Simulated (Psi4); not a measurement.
# HI (hydrogen iodide): r2SCAN/def2-TZVPPD (core potential)

What is the vertical electron affinity of HI (hydrogen iodide) at r2SCAN/def2-TZVPPD (core potential)? 

Program for the calculation: Psi4 1.11.

1 further run of the same task is left out (it didn't finish).

**The experiment to reproduce.**

NIST CCCBDB quotes, for the gas: dipole moment 0.45 D.

The results are compared with them further down.

## (1) The structure to begin with

HI: 2 atoms, total charge 0, spin state singlet. SMILES: `I`. The coordinates come from a PBE0-D4/def2-TZVP relaxation.

Bond lengths: I1–H2 1.610 Å.

## (2) Energy and forces at r2SCAN/def2-TZVPPD (core potential)

File run.py:

```python
import psi4

psi4.set_memory(1600000000)
psi4.set_num_threads(1)
psi4.core.set_output_file('psi4.out', False)

molecule = psi4.geometry("""
0 1
I     -0.683900     0.245800    -0.346200
H      0.683900    -0.245800     0.346200
units angstrom
symmetry c1
""")

options = {'basis': 'def2-TZVPPD', 'puream': True, 'e_convergence': 1e-09, 'd_convergence': 1e-08, 'scf_type': 'pk', 'dft_radial_points': 99, 'dft_spherical_points': 590}
psi4.set_options(options)

e_tot = psi4.gradient('R2SCAN', molecule=molecule)
print('gradient / Eh bohr^-1')
print(e_tot.np.round(6))
```

Launch:

```console
python run.py
```

psi4.out:

```text
[...]
    !!!  WARNING: ECP capability is in beta. Please check occupations closely.  !!!
[...]
  Running in c1 symmetry.
[...]
  Nuclear repulsion =    8.217251164594737
[...]
  Multiplicity = 1
[...]
  Nalpha       = 13
  Nbeta        = 13
[...]
    Number of basis functions: 76
[...]
   @RKS iter   1:  -297.96800988160368   -1.78420e+00   1.34509e-02 DIIS/ADIIS
[...]
   @RKS iter  10:  -298.42084376246919   -7.99218e-11   8.57607e-09 DIIS
[...]
    Orbital Energies [Eh]
    ---------------------
    Doubly Occupied:
       1A     -6.794631     2A     -4.815918     3A     -4.803858
       4A     -4.803858     5A     -1.867959     6A     -1.863325
       7A     -1.863325     8A     -1.853547     9A     -1.853547
      10A     -0.682171    11A     -0.390775    12A     -0.260262
      13A     -0.260262
[...]
  @RKS Final Energy:  -298.42084376246919
   => Energetics <=
    Nuclear Repulsion Energy =              8.2172511645947370
    One-Electron Energy =                -534.8431800405634249
    Two-Electron Energy =                 250.8873018060610605
    DFT Exchange-Correlation Energy =     -22.6822166925615072
    Empirical Dispersion Energy =           0.0000000000000000
    VV10 Nonlocal Energy =                  0.0000000000000000
    Total Energy =                       -298.4208437624691896
[...]
 Multipole Moments:
 ------------------------------------------------------------------------------------
     Multipole            Electronic (a.u.)      Nuclear  (a.u.)        Total (a.u.)
 ------------------------------------------------------------------------------------
 L = 1.  Multiply by 2.5417464519 to convert [e a0] to [Debye]
 Dipole X            :          0.0000001           -0.0000000            0.0000001
 Dipole Y            :          0.0000001           -0.0000000            0.0000001
 Dipole Z            :         -2.2361810            2.4191337            0.1829527
 Magnitude           :                                                    0.1829527
[...]
  -Total Gradient:
     Atom            X                  Y                   Z
    ------   -----------------  -----------------  -----------------
       1        0.000000002057     0.000000001422     0.000160954785
       2       -0.000000002065    -0.000000001428    -0.000437094560
[...]
```

The script printed:

```text
gradient / Eh bohr^-1
[[ 0.        0.        0.000161]
 [-0.       -0.       -0.000437]]
```

Run time: 7.5 s. Hardware: 1 thread of Intel Xeon 6975P-C (Granite Rapids), shared host; peak memory 0.83 GiB.

## (3) The doublet anion: the energy at U-r2SCAN/def2-TZVPPD (core potential)

File hi.inp:

```
memory 1600 MB

molecule {
  -1 2
  I     -1.29238370     0.46449468    -0.65422318
  H      1.29238370    -0.46449468     0.65422318
  units bohr
  symmetry c1
  no_reorient
  no_com
}

set globals {
  basis                def2-TZVPPD
  reference            uks
  puream               true
  e_convergence        1e-09
  d_convergence        1e-08
  scf_type             pk
  dft_radial_points    99
  dft_spherical_points 590
  maxiter              100
}

e_tot, wfn = energy('r2scan', return_wfn=True)
oeprop(wfn, 'DIPOLE', 'QUADRUPOLE', 'LOWDIN_CHARGES', title='R2SCAN')
print_variables()
```

Launch:

```console
psi4 -i hi.inp -o hi.out -n 1
```

hi.out:

```text
[...]
    !!!  WARNING: ECP capability is in beta. Please check occupations closely.  !!!
[...]
  Running in c1 symmetry.
[...]
  Nuclear repulsion =    8.217251165212909
[...]
  Multiplicity = 2
[...]
  Nalpha       = 14
  Nbeta        = 13
[...]
    Number of basis functions: 76
[...]
   @UKS iter   1:  -297.73763134486137   -1.58327e+00   1.50333e-02 ADIIS/DIIS
[...]
   @UKS iter  16:  -298.39634090070450   -9.32232e-12   4.31338e-09 DIIS
[...]
   @S^2 Observed:                7.545733185E-01
[...]
    Orbital Energies [Eh]
    ---------------------
    Alpha Occupied:
       1A     -6.576491     2A     -4.595441     3A     -4.587055
       4A     -4.587055     5A     -1.648326     6A     -1.644897
       7A     -1.644897     8A     -1.638150     9A     -1.638150
      10A     -0.469482    11A     -0.176825    12A     -0.060124
      13A     -0.060124    14A      0.102141
    Alpha Virtual:
      15A      0.132689    16A      0.147542    17A      0.147542
      18A      0.180399    19A      0.231389    20A      0.231389
      21A      0.251350    22A      0.251353    23A      0.298196
      24A      0.316401    25A      0.380396    26A      0.380396
[...]
  @UKS Final Energy:  -298.39634090070450
   => Energetics <=
    Nuclear Repulsion Energy =              8.2172511652129092
    One-Electron Energy =                -540.4025677929903395
    Two-Electron Energy =                 256.6488196722706334
    DFT Exchange-Correlation Energy =     -22.8598439451976994
    Empirical Dispersion Energy =           0.0000000000000000
    VV10 Nonlocal Energy =                  0.0000000000000000
    Total Energy =                       -298.3963409007045016
[...]
 Multipole Moments:
 ------------------------------------------------------------------------------------
     Multipole            Electronic (a.u.)      Nuclear  (a.u.)        Total (a.u.)
 ------------------------------------------------------------------------------------
 L = 1.  Multiply by 2.5417464519 to convert [e a0] to [Debye]
 Dipole X            :         32.5313788          -31.0172088            1.5141700
 Dipole Y            :        -11.6920814           11.1478723           -0.5442090
 Dipole Z            :         16.4678505          -15.7013563            0.7664942
 Magnitude           :                                                    1.7822423
 L = 2.  Multiply by 1.3450342976 to convert [e a0^2] to [Debye ang]
 Quadrupole XX       :        -79.2402232           43.4266463          -35.8135768
 Quadrupole XY       :         18.9821106          -15.6079392            3.3741715
[...]
```

Run time: 11 s. Hardware: 1 thread of Intel Xeon 6975P-C (Granite Rapids), shared host; peak memory 0.84 GiB.

## (4) Results

At r2SCAN/def2-TZVPPD (core potential):

```
                                         quantity          value
                         singlet HI: total energy  -298.42084 Eh
                        singlet HI: dipole moment         0.47 D
                          singlet HI: HOMO energy       -7.08 eV
                          singlet HI: LUMO energy       -1.44 eV
                        singlet HI: HOMO–LUMO gap        5.65 eV
             singlet HI: largest force on an atom     0.022 eV/Å
                      doublet anion: total energy  -298.39634 Eh
doublet anion: HOMO energy (highest over α and β)        2.78 eV
 doublet anion: LUMO energy (lowest over α and β)        3.61 eV
                              doublet anion: ⟨S²⟩          0.755
vertical electron affinity (to the doublet anion)      -0.667 eV
```

In words: The anion lies 0.67 eV (15.4 kcal/mol) above the neutral: the electron isn't bound at this level, and such a value depends on the basis. At r2SCAN/def2-TZVPPD: The measured dipole moment is 0.45 D (NIST CCCBDB); the computed value is 0.02 D (3 %) too high. The HOMO (doublet anion) lies at positive energy, 2.78 eV, as semi-local functionals often give for anions; only total energies tell whether the electron is bound.
